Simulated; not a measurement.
# GaB4: a trial structure relaxed, part 3 of 3

The task: take a trial cell of GaB4 to zero force and stress.

DFT PBE, scalar-relativistic, plane waves, PAW. Earlier steps stand in the parts before.

**4. Relaxation on the finer mesh**

The end of the coarse run is made exact in the group found at a tolerance of 0.06 Å and reduced to its primitive cell.

Contents of input.yaml:

```yaml
crystal:
  lattice:
    - [3.0911341786, 0.0, 0.0]
    - [0.4845045262, 3.2649961227, 0.0]
    - [1.3388029297, 0.7089638624, 4.1093691724]
  atoms:
    - { symbol: Ga, position: [0.0, 0.0, 0.5] }
    - { symbol: B, position: [0.4710910444, 0.4579805879, 0.7151289179] }
    - { symbol: B, position: [0.1000441115, 0.7082849224, 0.059000546] }
    - { symbol: B, position: [0.8999558885, 0.2917150776, 0.940999454] }
    - { symbol: B, position: [0.5289089556, 0.5420194121, 0.2848710821] }
basis:
  ecutwfc: 420
kpoints:
  mp_grid: { grid: [12, 12, 10] }
hamiltonian:
  xc: pbe
scf:
  occupations: { method: gaussian, width: 0.1 }
output:
  forces: true
  stress: true
  eigenvalues: true
  write_density: true
  write_potential: true
  elf: true
  volumetric_format: npy
relax:
  adjacent_minimum: "off"
  f_tol: 0.01
  max_steps: 80
  cell: { stress_tol: 0.05 }
```

The run is started by

```console
dft run input.yaml --threads 1 --pin off --max-ram 2560MiB --backend cpu --events-out ev --progress --plain --runs-dir out
```

The program printed:

```text
Warning: RAYON_NUM_THREADS=1 ignored (pool sized by the plan → 1); use --threads N
Engine: dft, aarch64-unknown-linux-gnu
Pseudopotentials: kind: paw
Pseudopotential: Ga, paw, valence charge 13, recommended cutoff 420 eV (normal), Ga.paw
Pseudopotential: B, paw, valence charge 3, recommended cutoff 420 eV (normal), B.paw
Functional definition: PBE
  parameter kappa = 0.804
  parameter beta = 0.06672455060314922
  exchange = pbe_x(kappa = kappa, mu = beta*pi^2/3)
  correlation = pbe_c(beta = beta)
Crystal: 5 atoms, lattice volume = 41.474 Å³
Basis set: ecut = 420 eV, 805 PW (Γ), exchange–correlation on 48×48×60 points (8 copies of the dense FFT grid, shifted against one another)
Bands: 18, of which v1, the nominal top of the filled ones, is band 13 counted from 1 (12 counted from 0)
Symmetry: 2 space group operations
Space group: P-1 (ITA 2), of the structure as read, at distance tolerance 3.5e-5 Å
k-points: 724 of 1440
Non-local potential: Ga, projectors of the file, l = 0: 2, l = 1: 2, l = 2: 3, l = 3: 1
Non-local potential: B, projectors of the file, l = 0: 2, l = 1: 2, l = 2: 1
PAW form: soft (Blöchl's): semilocal exchange-correlation on the pseudo side does not see the compensation charge
PAW one-centre angular grid: Ga, 590 points (default); XC on 64 Gauss nodes
PAW one-centre angular grid: B, 110 points (default); XC on 64 Gauss nodes
Initial density: superposition of atomic densities (neutral atoms: chi_scale 0, normalization atom), corrected by the library's trained network
Initial wavefunctions: pseudopotential atomic-orbital guess
Functional: x = pbe(κ = 0.804, μ = 0.2195149727645171), c = pbe(β = 0.06672455060314922)
SCF iter   1: F=—  HF=-4404.073230 eV  |F-HF|=—  |Δ(HF+E_count)|=         —  Δρ=5.21e-3  dr2=1.61e-2  ethr=1.77e-3  ⟨swp⟩=5.5  Hψ=63550  notcnv=0
preconditioner: auto → Kerker (q_TF=auto, 2.508 Å⁻¹)  [metal: Δε(μ)=0.006 eV  Ē_g=14.651 eV  σ=0.100 eV  W_gap=0.03  n_scr=10 (ndim 8)  ℏωp=28.8 eV  f_vac=0.000  D(μ)=0.81/eV (n_scr^D=2)]
SCF iter   2: F=—  HF=-4404.070067 eV  |F-HF|=—  |Δ(HF+E_count)|=   3.16e-3  Δρ=3.13e-3  dr2=5.56e-3  ethr=6.43e-5  ⟨swp⟩=1.0  Hψ=18852  notcnv=0
SCF iter   3: F=—  HF=-4404.069022 eV  |F-HF|=—  |Δ(HF+E_count)|=   1.04e-3  Δρ=1.27e-3  dr2=4.84e-4  ethr=2.23e-5  ⟨swp⟩=2.0  Hψ=21270  notcnv=0
SCF iter   4: F=—  HF=-4404.068501 eV  |F-HF|=—  |Δ(HF+E_count)|=   5.22e-4  Δρ=3.50e-4  dr2=3.86e-5  ethr=1.94e-6  ⟨swp⟩=2.1  Hψ=20945  notcnv=0
SCF iter   5: F=—  HF=-4404.068495 eV  |F-HF|=—  |Δ(HF+E_count)|=   6.26e-6  Δρ=1.06e-4  dr2=3.23e-6  ethr=1.55e-7  ⟨swp⟩=2.0  Hψ=21108  notcnv=0
SCF iter   6: F=—  HF=-4404.068493 eV  |F-HF|=—  |Δ(HF+E_count)|=   1.69e-6  Δρ=3.10e-5  dr2=2.82e-7  ethr=1.29e-8  ⟨swp⟩=2.7  Hψ=20046  notcnv=0
SCF iter   7: F=-4404.068493 eV  HF=-4404.068493 eV  |F-HF|=3.07e-8  |Δ(HF+E_count)|=   5.06e-8  Δρ=8.13e-6  dr2=1.96e-8  ethr=4.00e-10  ⟨swp⟩=10.4  Hψ=79700  notcnv=0
SCF 1 converged in 7 iterations: F = -4404.068493 eV  dr2 = 1.96e-8
relax step   1: F+E_penalty+E_count = -4404.06849274 eV  Δ(F+E_penalty+E_count) = +0.000e0 eV  max|allowed force component| = 2.245e-2 eV/Å  Δτ_max = 0.0000 Å  P = +0.245 GPa  Ω = 41.474 Å³  (7 SCF iters, dr2 threshold 1.00e-7 eV, accepted)
Crystal: 5 atoms, lattice volume = 41.522 Å³
Basis set: ecut = 420 eV, 809 PW (Γ), exchange–correlation on 48×48×60 points (8 copies of the dense FFT grid, shifted against one another)
Initial density: handed on by an earlier stage of this run
Initial wavefunctions: those handed on with the density
iter 1 solved again at ethr=3.64e-7 eV; its pass at ethr=3.10e-3 eV (dr2=9.11e-5 eV) is discarded
SCF iter   1: F=—  HF=-4404.069100 eV  |F-HF|=—  |Δ(HF+E_count)|=         —  Δρ=5.88e-4  dr2=9.82e-5  ethr=3.64e-7  ⟨swp⟩=2.0  Hψ=74181  notcnv=0
preconditioner: auto → Kerker (q_TF=auto, 2.507 Å⁻¹)  [metal: Δε(μ)=0.008 eV  Ē_g=14.617 eV  σ=0.100 eV  W_gap=0.05  n_scr=10 (ndim 8)  ℏωp=28.8 eV  f_vac=0.000  D(μ)=0.80/eV (n_scr^D=2)]
SCF iter   2: F=—  HF=-4404.069085 eV  |F-HF|=—  |Δ(HF+E_count)|=   1.52e-5  Δρ=3.43e-4  dr2=3.37e-5  ethr=3.64e-7  ⟨swp⟩=1.0  Hψ=13032  notcnv=0
SCF iter   3: F=-4404.069076 eV  HF=-4404.069076 eV  |F-HF|=2.54e-7  |Δ(HF+E_count)|=   8.35e-6  Δρ=3.08e-5  dr2=2.54e-7  ethr=2.00e-9  ⟨swp⟩=7.6  Hψ=94817  notcnv=0
SCF 2 converged in 3 iterations: F = -4404.069076 eV  dr2 = 2.54e-7
relax step   2: F+E_penalty+E_count = -4404.06907620 eV  Δ(F+E_penalty+E_count) = -5.835e-4 eV  max|allowed force component| = 2.932e-2 eV/Å  Δτ_max = 0.0024 Å  P = +0.065 GPa  Ω = 41.522 Å³  energy of the carried Pulay correction = -7.959e-5 eV  (3 SCF iters, dr2 threshold 5.00e-7 eV, accepted)
Crystal: 5 atoms, lattice volume = 41.541 Å³
Basis set: ecut = 420 eV, 807 PW (Γ), exchange–correlation on 48×48×60 points (8 copies of the dense FFT grid, shifted against one another)
iter 1 solved again at ethr=4.44e-8 eV; its pass at ethr=3.10e-3 eV (dr2=1.11e-5 eV) is discarded
SCF iter   1: F=—  HF=-4404.069214 eV  |F-HF|=—  |Δ(HF+E_count)|=         —  Δρ=1.77e-4  dr2=1.13e-5  ethr=4.44e-8  ⟨swp⟩=2.0  Hψ=73714  notcnv=0
preconditioner: auto → Kerker (q_TF=auto, 2.507 Å⁻¹)  [metal: Δε(μ)=0.013 eV  Ē_g=14.614 eV  σ=0.100 eV  W_gap=0.08  n_scr=10 (ndim 8)  ℏωp=28.8 eV  f_vac=0.000  D(μ)=0.80/eV (n_scr^D=2)]
SCF iter   2: F=—  HF=-4404.069213 eV  |F-HF|=—  |Δ(HF+E_count)|=   1.61e-6  Δρ=1.04e-4  dr2=3.92e-6  ethr=4.44e-8  ⟨swp⟩=1.0  Hψ=13032  notcnv=0
SCF iter   3: F=—  HF=-4404.069212 eV  |F-HF|=—  |Δ(HF+E_count)|=   8.28e-7  Δρ=2.83e-5  dr2=2.41e-7  ethr=2.00e-9  ⟨swp⟩=6.5  Hψ=82598  notcnv=0
SCF iter   4: F=-4404.069212 eV  HF=-4404.069212 eV  |F-HF|=9.41e-10  |Δ(HF+E_count)|=   2.58e-7  Δρ=7.43e-6  dr2=1.55e-8  ethr=9.64e-10  ⟨swp⟩=8.6  Hψ=87570  notcnv=0
SCF 3 converged in 4 iterations: F = -4404.069212 eV  dr2 = 1.55e-8
  Residual-converged pass: ⟨swp⟩=1.0  Hψ=15946  notcnv=0  max |occ|·‖R‖ = 7.1e-9 eV (tolerance 1.0e-8 eV)  dr2=1.55e-8  dr2_onsite=2.10e-9  max |Δocc| = 8.3e-10
relax step   3: F+E_penalty+E_count = -4404.06921164 eV  Δ(F+E_penalty+E_count) = -1.354e-4 eV  max|allowed force component| = 2.246e-2 eV/Å  Δτ_max = 0.0009 Å  P = +0.000 GPa  Ω = 41.541 Å³  energy of the carried Pulay correction = -1.111e-4 eV  (4 SCF iters, dr2 threshold 5.00e-7 eV, accepted)
[... 8 lines left out ...]
relax step   4: F+E_penalty+E_count = -4404.06930569 eV  Δ(F+E_penalty+E_count) = -9.406e-5 eV  max|allowed force component| = 9.461e-3 eV/Å  Δτ_max = 0.0014 Å  P = -0.061 GPa  Ω = 41.559 Å³  energy of the carried Pulay correction = -1.413e-4 eV  (3 SCF iters, dr2 threshold 1.32e-7 eV, accepted)
[... 7 lines left out ...]
relax step   5: F+E_penalty+E_count = -4404.06934936 eV  Δ(F+E_penalty+E_count) = -4.367e-5 eV  max|allowed force component| = 3.141e-3 eV/Å  Δτ_max = 0.0009 Å  P = -0.015 GPa  Ω = 41.550 Å³  energy of the carried Pulay correction = -1.263e-4 eV  (3 SCF iters, dr2 threshold 6.84e-8 eV, accepted)
[... 9 lines left out ...]
relax step   6: F+E_penalty+E_count = -4404.06934942 eV  Δ(F+E_penalty+E_count) = -5.635e-8 eV  max|allowed force component| = 1.095e-2 eV/Å  Δτ_max = 0.0018 Å  P = +0.015 GPa  Ω = 41.540 Å³  energy of the carried Pulay correction = -1.100e-4 eV  (5 SCF iters, dr2 threshold 7.22e-9 eV, rejected (line search))
[... 10 lines left out ...]
relax step   7: F+E_penalty+E_count = -4404.06935876 eV  Δ(F+E_penalty+E_count) = -9.395e-6 eV  max|allowed force component| = 9.227e-4 eV/Å  Δτ_max = 0.0005 Å  P = -0.012 GPa  Ω = 41.547 Å³  energy of the carried Pulay correction = -1.221e-4 eV  (6 SCF iters, accepted)
Initial wavefunctions: pseudopotential atomic-orbital guess (no wavefunctions were taken with the density)
iter 1 solved again at ethr=1.36e-7 eV; its pass at ethr=3.10e-3 eV (dr2=3.41e-5 eV) is discarded
SCF iter   1: F=—  HF=-4404.069488 eV  |F-HF|=—  |Δ(HF+E_count)|=         —  Δρ=1.52e-4  dr2=2.05e-7  ethr=1.36e-7  ⟨swp⟩=2.8  Hψ=94145  notcnv=0
preconditioner: auto → Kerker (q_TF=auto, 2.507 Å⁻¹)  [metal: Δε(μ)=0.006 eV  Ē_g=14.614 eV  σ=0.100 eV  W_gap=0.04  n_scr=10 (ndim 8)  ℏωp=28.8 eV  f_vac=0.000  D(μ)=0.79/eV (n_scr^D=2)]
SCF iter   2: F=—  HF=-4404.069511 eV  |F-HF|=—  |Δ(HF+E_count)|=   2.20e-5  Δρ=7.73e-5  dr2=5.48e-8  ethr=8.19e-10  ⟨swp⟩=1.8  Hψ=16326  notcnv=0
SCF iter   3: F=—  HF=-4404.069518 eV  |F-HF|=—  |Δ(HF+E_count)|=   7.63e-6  Δρ=3.61e-6  dr2=1.52e-9  ethr=2.19e-10  ⟨swp⟩=2.0  Hψ=16644  notcnv=0
SCF iter   4: F=-4404.069518 eV  HF=-4404.069518 eV  |F-HF|=1.13e-10  |Δ(HF+E_count)|=   4.13e-9  Δρ=4.75e-7  dr2=1.53e-11  ethr=1.00e-12  ⟨swp⟩=4.6  Hψ=67174  notcnv=0
SCF 8 converged in 4 iterations: F = -4404.069518 eV  dr2 = 1.53e-11
relax step   8: F+E_penalty+E_count = -4404.06951815 eV  Δ(F+E_penalty+E_count) = -1.594e-4 eV  max|allowed force component| = 8.691e-4 eV/Å  Δτ_max = 0.0000 Å  P = -0.010 GPa  Ω = 41.547 Å³  stress off target by 3.33e-2 GPa  SCF on the basis re-selected at this cell (its energy is not comparable with the rows above)  (4 SCF iters)
basis re-selected at this cell: Δ(F+E_penalty+E_count) = -1.594e-4 eV, ΔP = +0.003 GPa vs the last step (what re-selecting the basis moved, of the pressure what is left beyond the Pulay correction that the steps carried, after the strain that the cell walked since its last selection, with what the two solves' SCF thresholds leave and, on support functions, any second-order correction that the steps lacked; it is no measure of the basis error at this ecutwfc). This SCF's stress stands 3.33e-2 GPa from its target on what of the cell is left free (relax.cell.stress_tol is 5.00e-2 GPa) and its largest allowed force component is 8.69e-4 eV/Å (relax.f_tol is 1.00e-2 eV/Å): within both
SCF converged after 4 iterations
Free energy (F): -4404.069518 eV
Harris-Foulkes:  -4404.069518 eV  (|F-HF|=1.13e-10)
Internal energy: -4404.065575 eV  (E = F + TS)
E sigma→0 (E₀):  -4404.067547 eV
Entropy (-TS):   -0.003943 eV (-0.789 meV/atom)
Fermi energy:    11.920337 eV
--- Per-component energies (eV) ---
  E_band       = 46.825928
  E_kinetic    = 309.791667
  E_local      = -1931.988890  (includes V_loc(G=0)·N_el)
  E_nonlocal   = 471.938865
  E_hartree    = 916.127433
  E_xc         = -197.651556
  E_vxc        = -210.856975  (∫ρ·V_xc dr)
  E_paw        = -2304.560894  (= ΣΔE_a)
  E_vpaw       = -424.313376  (= ΣTr[D̂ρ^β])
  E_aug_tail   = -0.000125  (compensation charges beyond the density's cutoff)
  E_ewald      = -1667.722075
  E_smearing   = -0.003943  (= −TS)
  E_closure    = 0.000000  (closes the sum)
  Σ components = -4404.069518   (vs F -4404.069518, Δ=0.00e0)
--- Forces (eV/Å), atoms counted from 1 ---
  atom   1  Ga     0.00000000     0.00000000     0.00000000
  atom   2  B     -0.00038391    -0.00041197     0.00006972
  atom   3  B     -0.00034913     0.00086912    -0.00011343
  atom   4  B      0.00034913    -0.00086912     0.00011343
  atom   5  B      0.00038391     0.00041197    -0.00006972
  max |Σ_I F_I| component: 0.00e0 eV/Å
--- Stress (GPa, compression-positive) ---
        0.003974       0.010169       0.014792
        0.010170      -0.018034      -0.008168
        0.014792      -0.008169      -0.015481
  P = ⅓ Tr σ = -0.0098 GPa (-0.098 kbar)
--- Band table (eV; the first three rows and the last of 724) ---
  k-point 0: bands = ["-3.8444", "-3.6612", "-3.5783", "-3.5627", "-3.4620", "-3.3488", "3.6804", "3.7076", "7.8820", "8.1194", "9.4750", "9.6962", "13.3439", "14.0782", "14.2941", "15.6789", "17.5808", "19.5097"]
  k-point 1: bands = ["-3.8025", "-3.6579", "-3.5727", "-3.5617", "-3.4618", "-3.3234", "2.3804", "5.0590", "7.7371", "8.3062", "9.3263", "9.8734", "13.0774", "14.0424", "14.4664", "16.1086", "17.3587", "19.6074"]
  k-point 2: bands = ["-3.7259", "-3.6460", "-3.5594", "-3.5498", "-3.4613", "-3.2071", "1.1677", "6.2965", "7.7214", "8.4770", "9.2565", "10.1208", "12.5429", "14.1188", "14.8135", "16.6991", "17.2581", "19.3734"]
  k-point 723: bands = ["-3.8096", "-3.6629", "-3.5899", "-3.4814", "-3.3724", "1.4228", "2.1723", "4.4107", "5.0923", "5.2224", "6.9978", "7.9475", "8.8116", "10.7506", "15.2730", "18.4098", "19.9226", "21.6849"]
--- Relaxed structure (7 steps of the walk, 6 accepted, 1 SCFs on fresh bases) ---
  F+E_penalty+E_count = -4404.06951815 eV   max|allowed force component| = 8.691e-4 eV/Å   (the final SCF, on the basis selected at the relaxed cell)
  cell:  # Å, volume = 41.5472 Å³
    - [3.0998147360910484, 0.0036927673244946803, 0.005107890587824074]
    - [0.48976558555596306, 3.264535037193607, -0.004920459271805709]
    - [1.3501999770191544, 0.7031368184389979, 4.107405896000431]
  atoms:
    - { symbol: Ga, position: [0.0, 0.0, 0.5] }
    - { symbol: B, position: [0.4718410029640556, 0.4587550474401211, 0.7149599580703596] }
    - { symbol: B, position: [0.09918015943392436, 0.7086218859730862, 0.058697356338901864] }
    - { symbol: B, position: [0.9008198405660753, 0.29137811402691394, 0.9413026436610982] }
    - { symbol: B, position: [0.528158997035944, 0.5412449525598793, 0.28504004192964033] }
```

Run time: 4.5 min. Hardware: 1 thread of Arm Neoverse V2, shared host; peak memory 0.74 GiB.

Relaxation path:

```csv
step,energy from step 1 (eV/cell),largest force component (eV/Å),pressure (GPa),volume (Å³)
1,0.0000,0.0225,0.25,41.47
2,-0.0006,0.0293,0.06,41.52
3,-0.0007,0.0225,0.00,41.54
4,-0.0008,0.0095,-0.06,41.56
5,-0.0009,0.0031,-0.01,41.55
6,-0.0009,0.0110,0.01,41.54
7,-0.0009,0.0009,-0.01,41.55
8,-0.0010,0.0009,-0.01,41.55
```

Step 1 is the start. Step 8 repeats the geometry before it on a plane-wave basis chosen anew for that cell, so its energy need not be comparable with the rows above. Step 6 was tried and not accepted.

|  | before | after | change |
| --- | --- | --- | --- |
| a (Å) | 3.091 | 3.100 | +0.3 % |
| b (Å) | 3.301 | 3.301 | 0.0 % |
| c (Å) | 4.380 | 4.380 | 0.0 % |
| α (°) | 78.17 | 78.28 | +0.1 % |
| β (°) | 72.20 | 71.94 | -0.4 % |
| γ (°) | 81.56 | 81.40 | -0.2 % |
| volume (Å³/atom) | 8.29 | 8.31 | +0.2 % |
| shortest distance (Å) | 1.804 | 1.804 | 0.0 % |
| space group (0.01 Å) | P-1 | P-1 | same |

The run keeps the 2 symmetry operations of the start, so it could not have lowered the symmetry.

Density in a lattice plane of the grid's cell (edges 3.10 and 4.38 Å, at 0.291 of the third edge), which holds B.

Ten even steps from ' ' (0.15 e/Å³) to '@' (0.77 e/Å³):
```
##%%##++--::....::--++##%%**::--
##@@%%**++==------==**%%@@%%++--
##@@%%##**++++++++**##%%@@@@%%##
####**************####%%%%%%%%##
++======++******####%%####****++
----::----==++****######**++====
::::..::::--==++**##****++==----
::........::--==++****++====--::
::::......::--====++++======----
--::::....::::--==========--====
==--::::::::----======--------==
----::::::::----======----------
::::::::::::----======----::::::
..........::::--======----::::..
............::::--======----::..
....        ....::--========--::
::..          ....--==++**++++--
==::..          ..::==**######++
**==::..        ..::==**%%%%%%##
%%##++--....    ..::==**##**++**
```
Columns run along the first of these edges and rows up along the second, over one cell in 16 and 20 even steps from the bottom left corner. Atoms in the plane (fractional): B at (0.90, 0.94).

ELF in the same plane.

Ten even steps from ' ' (0.00) to '@' (0.88):
```
..==####**==----==**####--      
..++%%%%%%**++++**##@@@@##--    
::++%%@@%%##**++**%%@@@@@@##--..
==**%%%%%%##++==++##@@@@@@@@##++
++++**##%%##++----**%%@@@@@@%%**
++==++++******====++##%%%%%%##**
------==++**********######**++==
::::::--==++**########****==----
::::::::--++**##%%%%##**==--::::
::::::::==++**##%%%%##**==--::::
::::::--==++**########++==::::::
::::::--==**########**++==--::::
::::::--==**####******++==--::::
::::::--==**************++==--::
::::::::--++++******####**++==--
--::..::::--==++**####%%####++==
==::::......::--++**##%%%%##**++
++==::........::--++##%%####**++
==++==--::......--==****++==----
::++**++--::::::--++**++--      
```
Columns run along the first of these edges and rows up along the second, over one cell in 16 and 20 even steps from the bottom left corner. Atoms in the plane (fractional): B at (0.90, 0.94).

Both are smooth fields of the valence electrons: close to the nuclei they are not physical.

Outside the cores ELF peaks at 0.92 on the B–B line, 0.9 Å from B.

**5. Outcome**

The summary covers parts 1 to 3. Changes of volume or cell count from the first structure of part 1.

```
                              quantity                                                                      value
symmetry at the end (tolerance 0.05 Å)                                                    space group P-1 (No. 2)
                     conventional cell  a = 3.100 Å, b = 3.301 Å, c = 4.380 Å, α = 78.28°, β = 71.94°, γ = 81.40°
                                volume                                                               8.31 Å³/atom
              energy over the elements                                                              +0.52 eV/atom
                       gap on the mesh                                                               none (metal)
```

The space group P-1 (No. 2) is kept, and the volume per atom shrinks by 12.7 % from the first guess. The formation energy is positive, so the separate elements lie lower. No finished test with a distortion of lower symmetry is shown, so the end may be a saddle point.
